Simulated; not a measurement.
**FH2O2STa: one molecule under many settings**

Aim: run FH2O2STa under a spread of inputs, and see what each costs and gives.

Computed with an electronic-structure code, Gaussian basis. Level: the settings change from run to run.

## Step 1: The relaxed structure

An earlier PBE0-D4 in a triple-zeta def2 set relaxation fixed the geometry. Ta takes a core potential in def2 sets; no spin-orbit term is included.

SMILES `[OH][Ta]([OH])([F])=[S]`, 7 atoms, charge 0, spin multiplicity 1.

Atoms are counted from 1 here; the program's logs count them from 0.

Bond lengths: O1–Ta2 1.884 Å, O1–H6 0.958 Å, Ta2–O3 1.884 Å, Ta2–F4 1.873 Å, Ta2–S5 2.162 Å, O3–H7 0.958 Å. Angles: Ta2–O1–H6 131.6°, O1–Ta2–O3 108.4°, O1–Ta2–F4 109.6°, O1–Ta2–S5 109.6°, O3–Ta2–F4 109.6°, O3–Ta2–S5 109.6°, F4–Ta2–S5 110.0°, Ta2–O3–H7 131.6°.

## Step 2: RPBE/def2-TZVP

This run has atoms shaken by 0.15 Å, D3(BJ) with three-body dispersion, relativity set to none, the search for lower states set to off.

File in.yaml:

```yaml
crystal:
  periodic: [false, false, false]
  atoms:
    - {symbol: O, position_ang: [-1.536999, 0.644515, 0.432895]}
    - {symbol: Ta, position_ang: [0.019068, 0.085317, -0.123186]}
    - {symbol: O, position_ang: [1.138913, -1.207522, 0.733913]}
    - {symbol: F, position_ang: [-0.766020, -1.489162, -1.656148]}
    - {symbol: S, position_ang: [1.071737, 1.432957, -1.288563]}
    - {symbol: H, position_ang: [-1.847422, 1.288996, 0.710791]}
    - {symbol: H, position_ang: [1.987034, -0.807565, 0.880543]}
basis:
  gaussian: {orbitals: def2-TZVP}
hamiltonian: {xc: {name: RPBE}, dispersion: d3bjatm, pseudopotentials: {relativity: none}}
scf: {lower_state_search: off}
output: {forces: true}
```

The run is started by

```
> dft run in.yaml --threads 4 --pin off --events-out ev --progress --plain --max-ram 10444MiB
```

What it wrote (excerpt; [...] marks lines left out):

```text
Functional definition: RPBE
  name "RPBE"
  cite "Hammer, Hansen & Nørskov, Phys. Rev. B 59, 7413 (1999) doi:10.1103/PhysRevB.59.7413"
  cite "Perdew, Burke & Ernzerhof, Phys. Rev. Lett. 77, 3865 (1996) doi:10.1103/PhysRevLett.77.3865"
[...]
1144 factors; their error is unknown
[...]
mean field -19236.96713025 eV, -706.9455027519 hartree, gradient 7.5e-6 eV, S^2 0.000000; 0 other end points of the search recorded, 0 dependent functions left out
[...]
reference -19236.96716722 eV, -706.9455041107 hartree; 28, 28 occupied and 154, 154 virtual orbitals, 1144 factors
Total energy: -19238.31816546 eV, -706.9951523804 hartree
Atom 0 at    -1.536999     0.644515     0.432895 Å, force     3.400740   -14.570492    -4.389451 eV/Å
Atom 1 at     0.019068     0.085317    -0.123186 Å, force     1.648234    -8.734895    -5.101257 eV/Å
Atom 2 at     1.138913    -1.207522     0.733913 Å, force    -0.694421     0.099202     0.978258 eV/Å
Atom 3 at    -0.766020    -1.489162    -1.656148 Å, force     1.237646     2.738236     2.447151 eV/Å
Atom 4 at     1.071737     1.432957    -1.288563 Å, force     1.999450     2.894038    -1.529452 eV/Å
Atom 5 at    -1.847422     1.288996     0.710791 Å, force    -9.197346    17.531644     7.388511 eV/Å
Atom 6 at     1.987034    -0.807565     0.880543 Å, force     1.605697     0.042267     0.206239 eV/Å
Dipole moment:     0.050894     0.703277     0.964765 e Å
Checks for a lower state left out: stability, starts, cluster_reference, orbital_swaps, neighbouring_geometries, increment
```

Wall time 1.1 s (4 threads of Arm Neoverse V2, shared host).

Largest force 21.131 eV/Å, dipole 5.74 D.

## Step 3: RPA/def2-SVPD

This run has multiplicity 3.

File in.yaml:

```yaml
crystal:
  periodic: [false, false, false]
  atoms:
    - {symbol: O, position_ang: [-1.430585, 0.554731, 0.771011]}
    - {symbol: Ta, position_ang: [-0.085738, -0.149867, -0.344943]}
    - {symbol: O, position_ang: [1.148854, -1.083606, 0.729457]}
    - {symbol: F, position_ang: [-0.851521, -1.324031, -1.587524]}
    - {symbol: S, position_ang: [0.921418, 1.461966, -1.375630]}
    - {symbol: H, position_ang: [-1.734843, 1.452284, 0.911848]}
    - {symbol: H, position_ang: [2.093615, -0.979378, 0.850181]}
basis:
  gaussian: {orbitals: def2-SVPD}
magnetization: {spin_polarized: true, initial_magnetization: 2}
hamiltonian: {xc: {name: r2SCAN}}
correlation: {method: rpa}
```

Launched as before.

What it wrote (excerpt; [...] marks lines left out):

```text
Functional definition: r2SCAN
  name "r2SCAN"
  cite "Furness, Kaplan, Ning, Perdew & Sun, J. Phys. Chem. Lett. 11, 8208 (2020) doi:10.1021/acs.jpclett.0c02405"
  cite "Furness, Kaplan, Ning, Perdew & Sun, J. Phys. Chem. Lett. 11, 9248 (2020) doi:10.1021/acs.jpclett.0c03077"
  parent r2scan
[...]
1386 factors; integrals over basis functions are off by at most 1.1e-3 eV
[...]
mean field -19222.25024766 eV, -706.4046672923 hartree, gradient 2.4e-6 eV, S^2 2.008276; 11 other end points of the search recorded, 0 dependent functions left out
8 core orbitals not correlated: weight in the atoms' cores, before any rotation towards them, 1.000 or more for the frozen orbitals, at most 0.000 for the correlated occupied ones
reference -19157.24644388 eV, -704.0158215647 hartree; 21, 19 occupied and 118, 120 virtual orbitals, 1386 factors
Total energy: -19195.59410576 eV, -705.4250721456 hartree
```

Wall time 52 s (4 threads of Arm Neoverse V2, shared host); peak memory 0.6 GiB.

⟨S²⟩ 2.008.

## Step 4: RPA/def2-SVP

Set apart from the defaults: coordinates scaled by 1.12, correlated electrons set to outside_noble_gas.

File in.yaml:

```yaml
crystal:
  periodic: [false, false, false]
  atoms:
    - {symbol: O, position_ang: [-1.602255, 0.621299, 0.863532]}
    - {symbol: Ta, position_ang: [-0.096027, -0.167851, -0.386336]}
    - {symbol: O, position_ang: [1.286717, -1.213639, 0.816992]}
    - {symbol: F, position_ang: [-0.953704, -1.482915, -1.778027]}
    - {symbol: S, position_ang: [1.031988, 1.637402, -1.540706]}
    - {symbol: H, position_ang: [-1.943024, 1.626558, 1.021270]}
    - {symbol: H, position_ang: [2.344848, -1.096903, 0.952203]}
basis:
  gaussian: {orbitals: def2-SVP}
hamiltonian: {xc: {name: PBE0}}
correlation: {method: rpa, electrons: outside_noble_gas}
```

Same command.

What it wrote (excerpt; [...] marks lines left out):

```text
Functional definition: PBE0
  name "PBE0"
  cite "Adamo & Barone, J. Chem. Phys. 110, 6158 (1999) doi:10.1063/1.478522"
  cite "Perdew, Burke & Ernzerhof, Phys. Rev. Lett. 77, 3865 (1996) doi:10.1103/PhysRevLett.77.3865"
  parent pbe
[...]
959 factors; integrals over basis functions are off by at most 1.8e-3 eV
[...]
mean field -19214.32274490 eV, -706.1133369394 hartree, gradient 3.4e-6 eV, S^2 0.000000; 0 other end points of the search recorded, 0 dependent functions left out
12 core orbitals not correlated: weight in the atoms' cores, before any rotation towards them, 0.996 or more for the frozen orbitals, at most 0.003 for the correlated occupied ones
reference -19155.95528192 eV, -703.9683722376 hartree; 16, 16 occupied and 74, 74 virtual orbitals, 959 factors
Total energy: -19188.42317894 eV, -705.1615454456 hartree
```

Run time: 1.9 s. Hardware: 4 threads of Arm Neoverse V2, shared host; peak memory 0.27 GiB.

## Step 5: revPBE/def2-mTZVP

Options: charge -1, multiplicity 2, restricted open-shell orbitals.

File in.yaml:

```yaml
crystal:
  periodic: [false, false, false]
  atoms:
    - {symbol: O, position_ang: [-1.430585, 0.554731, 0.771011]}
    - {symbol: Ta, position_ang: [-0.085738, -0.149867, -0.344943]}
    - {symbol: O, position_ang: [1.148854, -1.083606, 0.729457]}
    - {symbol: F, position_ang: [-0.851521, -1.324031, -1.587524]}
    - {symbol: S, position_ang: [0.921418, 1.461966, -1.375630]}
    - {symbol: H, position_ang: [-1.734843, 1.452284, 0.911848]}
    - {symbol: H, position_ang: [2.093615, -0.979378, 0.850181]}
basis:
  gaussian: {orbitals: def2-mTZVP}
total_charge: -1
magnetization: {spin_polarized: false, initial_magnetization: 1}
hamiltonian: {xc: {name: revPBE}}
```

The command is unchanged.

What it wrote (excerpt; [...] marks lines left out):

```text
Functional definition: revPBE
  name "revPBE"
  cite "Zhang & Yang, Phys. Rev. Lett. 80, 890 (1998) doi:10.1103/PhysRevLett.80.890"
  cite "Perdew, Burke & Ernzerhof, Phys. Rev. Lett. 77, 3865 (1996) doi:10.1103/PhysRevLett.77.3865"
[...]
1098 factors; their error is unknown
[...]
mean field -19236.83249123 eV, -706.9405548594 hartree, gradient 2.7e-6 eV, S^2 0.750000; 12 other end points of the search recorded, 0 dependent functions left out
reference -19236.83256635 eV, -706.9405576198 hartree; 29, 28 occupied and 102, 103 virtual orbitals, 1098 factors
Total energy: -19236.83256635 eV, -706.9405576198 hartree
```

Wall time 18 s (4 threads of Arm Neoverse V2, shared host); peak memory 0.36 GiB.

## Step 6: rPW86-PBE/def2-TZVP

This run has rVV10 dispersion.

in.yaml: that of step 5 with these lines changed.

```diff
@@ -11,5 +11,4 @@
 basis:
-  gaussian: {orbitals: def2-mTZVP}
-total_charge: -1
-magnetization: {spin_polarized: false, initial_magnetization: 1}
-hamiltonian: {xc: {name: revPBE}}
+  gaussian: {orbitals: def2-TZVP}
+hamiltonian: {xc: {name: rPW86-PBE}, dispersion: rvv10}
+output: {forces: true}
```

Launched as before.

What it wrote (excerpt; [...] marks lines left out):

```text
Functional definition: rPW86-PBE+rVV10
  name "rPW86-PBE+rVV10"
  cite "Murray, Lee & Langreth, J. Chem. Theory Comput. 5, 2754 (2009) doi:10.1021/ct900365q"
  cite "Perdew, Burke & Ernzerhof, Phys. Rev. Lett. 77, 3865 (1996) doi:10.1103/PhysRevLett.77.3865"
  cite "Vydrov & Van Voorhis, J. Chem. Phys. 133, 244103 (2010) doi:10.1063/1.3521275"
  cite "Sabatini, Gorni & de Gironcoli, Phys. Rev. B 87, 041108(R) (2013) doi:10.1103/PhysRevB.87.041108"
  parent "pbe"
[...]
1144 factors; their error is unknown
[...]
mean field -19260.58947949 eV, -707.8136080749 hartree, gradient 3.3e-5 eV, S^2 0.000000; 0 other end points of the search recorded, 0 dependent functions left out
[...]
reference -19260.58958443 eV, -707.8136119311 hartree; 28, 28 occupied and 154, 154 virtual orbitals, 1144 factors
Total energy: -19260.58958443 eV, -707.8136119311 hartree
Atom 0 at    -1.430585     0.554731     0.771011 Å, force    -0.463085    -0.136484     0.449608 eV/Å
Atom 1 at    -0.085738    -0.149867    -0.344943 Å, force     0.007512     0.013232    -0.056017 eV/Å
Atom 2 at     1.148854    -1.083606     0.729457 Å, force     0.083590    -0.483669     0.440822 eV/Å
Atom 3 at    -0.851521    -1.324031    -1.587524 Å, force    -0.359213    -0.549978    -0.613717 eV/Å
Atom 4 at     0.921418     1.461966    -1.375630 Å, force     0.386054     0.618292    -0.412940 eV/Å
Atom 5 at    -1.734843     1.452284     0.911848 Å, force    -0.197415     0.504320     0.102087 eV/Å
Atom 6 at     2.093615    -0.979378     0.850181 Å, force     0.542557     0.034288     0.090157 eV/Å
Dipole moment:     0.033397     0.040456     0.477957 e Å
```

Wall time 6 s (4 threads of Arm Neoverse V2, shared host); peak memory 0.31 GiB.

Largest force 0.899 eV/Å, dipole 2.31 D.

## Step 7: HSE06/def2-mTZVP

This run has D3(BJ) with three-body dispersion, high accuracy, the search for lower states set to off.

in.yaml: that of step 6 with these lines changed.

```diff
@@ -11,4 +11,5 @@
 basis:
-  gaussian: {orbitals: def2-TZVP}
-hamiltonian: {xc: {name: rPW86-PBE}, dispersion: rvv10}
-output: {forces: true}
+  gaussian: {orbitals: def2-mTZVP}
+hamiltonian: {xc: {name: HSE06}, dispersion: d3bjatm}
+accuracy: high
+scf: {lower_state_search: off}
```

Launched as before.

What it wrote (excerpt; [...] marks lines left out):

```text
Functional definition: HSE06
  name "HSE06"
  cite "Heyd, Scuseria & Ernzerhof, J. Chem. Phys. 118, 8207 (2003) doi:10.1063/1.1564060"
  cite "Krukau, Vydrov, Izmaylov & Scuseria, J. Chem. Phys. 125, 224106 (2006) doi:10.1063/1.2404663"
  cite "Heyd & Scuseria, J. Chem. Phys. 120, 7274 (2004) doi:10.1063/1.1668634"
  cite "Ernzerhof & Perdew, J. Chem. Phys. 109, 3313 (1998) doi:10.1063/1.476928"
  cite "Perdew, Burke & Ernzerhof, Phys. Rev. Lett. 77, 3865 (1996) doi:10.1103/PhysRevLett.77.3865"
  parent pbe
[...]
  # The whole range is PBE's own exchange, as in plane waves. The composition of these papers is wPBEh.
[...]
2554 factors; integrals over basis functions are off by at most 1.1e-7 eV
122 factors; integrals over basis functions are off by at most 4.3e-9 eV
[...]
mean field -19228.17051326 eV, -706.6222330401 hartree, gradient 3.3e-8 eV, S^2 0.000000; 0 other end points of the search recorded, 0 dependent functions left out
reference -19228.17051747 eV, -706.6222331949 hartree; 28, 28 occupied and 103, 103 virtual orbitals, 2554 factors
Total energy: -19228.29493960 eV, -706.6268056239 hartree
Checks for a lower state left out: stability, starts, cluster_reference, orbital_swaps, neighbouring_geometries, increment
```

Wall time 3.1 s (4 threads of Arm Neoverse V2, shared host); peak memory 0.53 GiB.

## Step 8: wB97/def2-mTZVPP

Set apart from the defaults: multiplicity 3, atoms shaken by 0.03 Å.

File in.yaml:

```yaml
crystal:
  periodic: [false, false, false]
  atoms:
    - {symbol: O, position_ang: [-1.390247, 0.568818, 0.843899]}
    - {symbol: Ta, position_ang: [-0.102209, -0.126555, -0.351466]}
    - {symbol: O, position_ang: [1.100039, -1.063979, 0.762805]}
    - {symbol: F, position_ang: [-0.850896, -1.398638, -1.622630]}
    - {symbol: S, position_ang: [0.931331, 1.385332, -1.388256]}
    - {symbol: H, position_ang: [-1.753513, 1.471484, 0.916186]}
    - {symbol: H, position_ang: [2.102539, -0.943434, 0.866171]}
basis:
  gaussian: {orbitals: def2-mTZVPP}
magnetization: {spin_polarized: true, initial_magnetization: 2}
hamiltonian: {xc: {name: wB97}}
output: {forces: true}
```

Launched as before.

What it wrote (excerpt; [...] marks lines left out):

```text
Functional definition: wB97
  name "wB97"
  cite "Chai & Head-Gordon, J. Chem. Phys. 128, 084106 (2008) doi:10.1063/1.2834918"
  cite "Becke, J. Chem. Phys. 107, 8554 (1997) doi:10.1063/1.475007"
[...]
  # The coefficients of nought are those of the uniform gas.
[...]
      + integral(e_c_pw_opposite_spin*poly(b97_u_opposite, 1, cos1, cos2, cos3, cos4))
1155 factors; their error is unknown
464 factors; integrals over basis functions are off by at most 1.6e-5 eV
[...]
mean field -19234.31704447 eV, -706.8481138960 hartree, gradient 2.6e-7 eV, S^2 2.005273; 6 other end points of the search recorded, 0 dependent functions left out
[...]
reference -19234.31703588 eV, -706.8481135803 hartree; 29, 27 occupied and 116, 118 virtual orbitals, 1155 factors
Total energy: -19234.31703588 eV, -706.8481135803 hartree
Atom 0 at    -1.390247     0.568818     0.843899 Å, force    -1.042374     1.735476     0.571934 eV/Å
Atom 1 at    -0.102209    -0.126555    -0.351466 Å, force    -5.199936    -7.109831     2.524216 eV/Å
Atom 2 at     1.100039    -1.063979     0.762805 Å, force     3.393995    -0.183869     0.768673 eV/Å
Atom 3 at    -0.850896    -1.398638    -1.622630 Å, force     0.527151     0.536283     0.187379 eV/Å
Atom 4 at     0.931331     1.385332    -1.388256 Å, force     4.206566     6.053785    -4.110576 eV/Å
Atom 5 at    -1.753513     1.471484     0.916186 Å, force     0.339367    -0.782812     0.182000 eV/Å
Atom 6 at     2.102539    -0.943434     0.866171 Å, force    -2.224769    -0.249033    -0.123625 eV/Å
Dipole moment:     0.212861     0.507223     0.184411 e Å
```

It took 40 s on 4 threads of Arm Neoverse V2, shared host; peak memory 0.68 GiB.

Largest force 9.163 eV/Å, dipole 2.79 D, ⟨S²⟩ 2.005.

## Step 9: wB97/def2-mTZVP

This run has high accuracy.

File in.yaml:

```yaml
crystal:
  periodic: [false, false, false]
  atoms:
    - {symbol: O, position_ang: [-1.430585, 0.554731, 0.771011]}
    - {symbol: Ta, position_ang: [-0.085738, -0.149867, -0.344943]}
    - {symbol: O, position_ang: [1.148854, -1.083606, 0.729457]}
    - {symbol: F, position_ang: [-0.851521, -1.324031, -1.587524]}
    - {symbol: S, position_ang: [0.921418, 1.461966, -1.375630]}
    - {symbol: H, position_ang: [-1.734843, 1.452284, 0.911848]}
    - {symbol: H, position_ang: [2.093615, -0.979378, 0.850181]}
basis:
  gaussian: {orbitals: def2-mTZVP}
hamiltonian: {xc: {name: wB97}}
accuracy: high
```

Launched as before.

What it wrote (excerpt; [...] marks lines left out):

```text
Functional definition: wB97
  name "wB97"
  cite "Chai & Head-Gordon, J. Chem. Phys. 128, 084106 (2008) doi:10.1063/1.2834918"
  cite "Becke, J. Chem. Phys. 107, 8554 (1997) doi:10.1063/1.475007"
[...]
  # The coefficients of nought are those of the uniform gas.
[...]
      + integral(e_c_pw_opposite_spin*poly(b97_u_opposite, 1, cos1, cos2, cos3, cos4))
2554 factors; integrals over basis functions are off by at most 1.1e-7 eV
690 factors; integrals over basis functions are off by at most 1.5e-8 eV
[...]
mean field -19238.32465728 eV, -706.9953909503 hartree, gradient 4.3e-8 eV, S^2 0.000000; 0 other end points of the search recorded, 0 dependent functions left out
reference -19238.32465611 eV, -706.9953909071 hartree; 28, 28 occupied and 103, 103 virtual orbitals, 2554 factors
Total energy: -19238.32465611 eV, -706.9953909071 hartree
```

Run time: 13 s. Hardware: 4 threads of Arm Neoverse V2, shared host; peak memory 0.84 GiB.

## Step 10: BLYP/def2-mTZVP

Set apart from the defaults: unrestricted orbitals, atoms shaken by 0.08 Å.

File in.yaml:

```yaml
crystal:
  periodic: [false, false, false]
  atoms:
    - {symbol: O, position_ang: [-1.402260, 0.569244, 0.709740]}
    - {symbol: Ta, position_ang: [-0.133866, -0.095640, -0.170717]}
    - {symbol: O, position_ang: [1.102276, -1.102887, 0.760862]}
    - {symbol: F, position_ang: [-0.917484, -1.229107, -1.534520]}
    - {symbol: S, position_ang: [0.963281, 1.431609, -1.241432]}
    - {symbol: H, position_ang: [-1.783814, 1.553630, 1.144260]}
    - {symbol: H, position_ang: [2.120857, -1.010040, 0.714916]}
basis:
  gaussian: {orbitals: def2-mTZVP}
magnetization: {spin_polarized: true, initial_magnetization: 0}
hamiltonian: {xc: {name: BLYP}}
output: {forces: true}
```

Same command.

What it wrote (excerpt; [...] marks lines left out):

```text
Functional definition: BLYP
  name "BLYP"
  cite "Becke, Phys. Rev. A 38, 3098 (1988) doi:10.1103/PhysRevA.38.3098"
  cite "Lee, Yang & Parr, Phys. Rev. B 37, 785 (1988) doi:10.1103/PhysRevB.37.785"
[...]
1098 factors; their error is unknown
[...]
mean field -19237.36038354 eV, -706.9599545437 hartree, gradient 4.2e-5 eV, S^2 0.000000; 0 other end points of the search recorded, 0 dependent functions left out
[...]
reference -19237.36071779 eV, -706.9599668272 hartree; 28, 28 occupied and 103, 103 virtual orbitals, 1098 factors
Total energy: -19237.36071779 eV, -706.9599668272 hartree
Atom 0 at    -1.402260     0.569244     0.709740 Å, force    -9.417228     8.228454     7.937162 eV/Å
Atom 1 at    -0.133866    -0.095640    -0.170717 Å, force     5.638187    -4.264536    -7.911961 eV/Å
Atom 2 at     1.102276    -1.102887     0.760862 Å, force     3.725201    -1.280964     1.833690 eV/Å
Atom 3 at    -0.917484    -1.229107    -1.534520 Å, force    -0.039876     0.062593     0.278276 eV/Å
Atom 4 at     0.963281     1.431609    -1.241432 Å, force     0.740800     1.329966    -0.597601 eV/Å
Atom 5 at    -1.783814     1.553630     1.144260 Å, force     1.337974    -3.837520    -1.687002 eV/Å
Atom 6 at     2.120857    -1.010040     0.714916 Å, force    -1.985058    -0.237993     0.147434 eV/Å
Dipole moment:    -0.158965     0.172020     0.822059 e Å
```

Run time: 2 s. Hardware: 4 threads of Arm Neoverse V2, shared host.

Largest force 14.812 eV/Å, dipole 4.11 D, ⟨S²⟩ 0.000.

## Step 11: All runs side by side

```
              level  charge  multiplicity  geometry  functions  energy (eV)   time
     RPBE/def2-TZVP       0             1    shaken        182   -19238.318  1.1 s
      RPA/def2-SVPD       0             3   relaxed        147   -19195.594   52 s
       RPA/def2-SVP       0             1    scaled        102   -19188.423  1.9 s
  revPBE/def2-mTZVP      -1             2   relaxed        131   -19236.833   18 s
rPW86-PBE/def2-TZVP       0             1   relaxed        182   -19260.590    6 s
   HSE06/def2-mTZVP       0             1   relaxed        131   -19228.295  3.1 s
   wB97/def2-mTZVPP       0             3    shaken        145   -19234.317   40 s
    wB97/def2-mTZVP       0             1   relaxed        131   -19238.325   13 s
    BLYP/def2-mTZVP       0             1    shaken        131   -19237.361    2 s
```

## Step 12: What came out

```
                                         quantity                  value
                                             runs                      9
                                         quickest  RPBE/def2-TZVP, 1.1 s
                                          slowest    RPA/def2-SVPD, 52 s
spread of total energies, same state and geometry                32.3 eV
```

**Reading.** RPA/def2-SVPD took 45 times as long as RPBE/def2-TZVP. The jobs differ in tasks and options as well as level. Total energies at one charge and spin differ by 32 eV between levels, so only differences within one level mean anything. At the PBE0-D4/def2-TZVP geometry and in the same state, runs without warnings or point charges leave forces up to 0.90 eV/Å (rPW86-PBE/def2-TZVP), against 21.1 eV/Å where the atoms were moved.
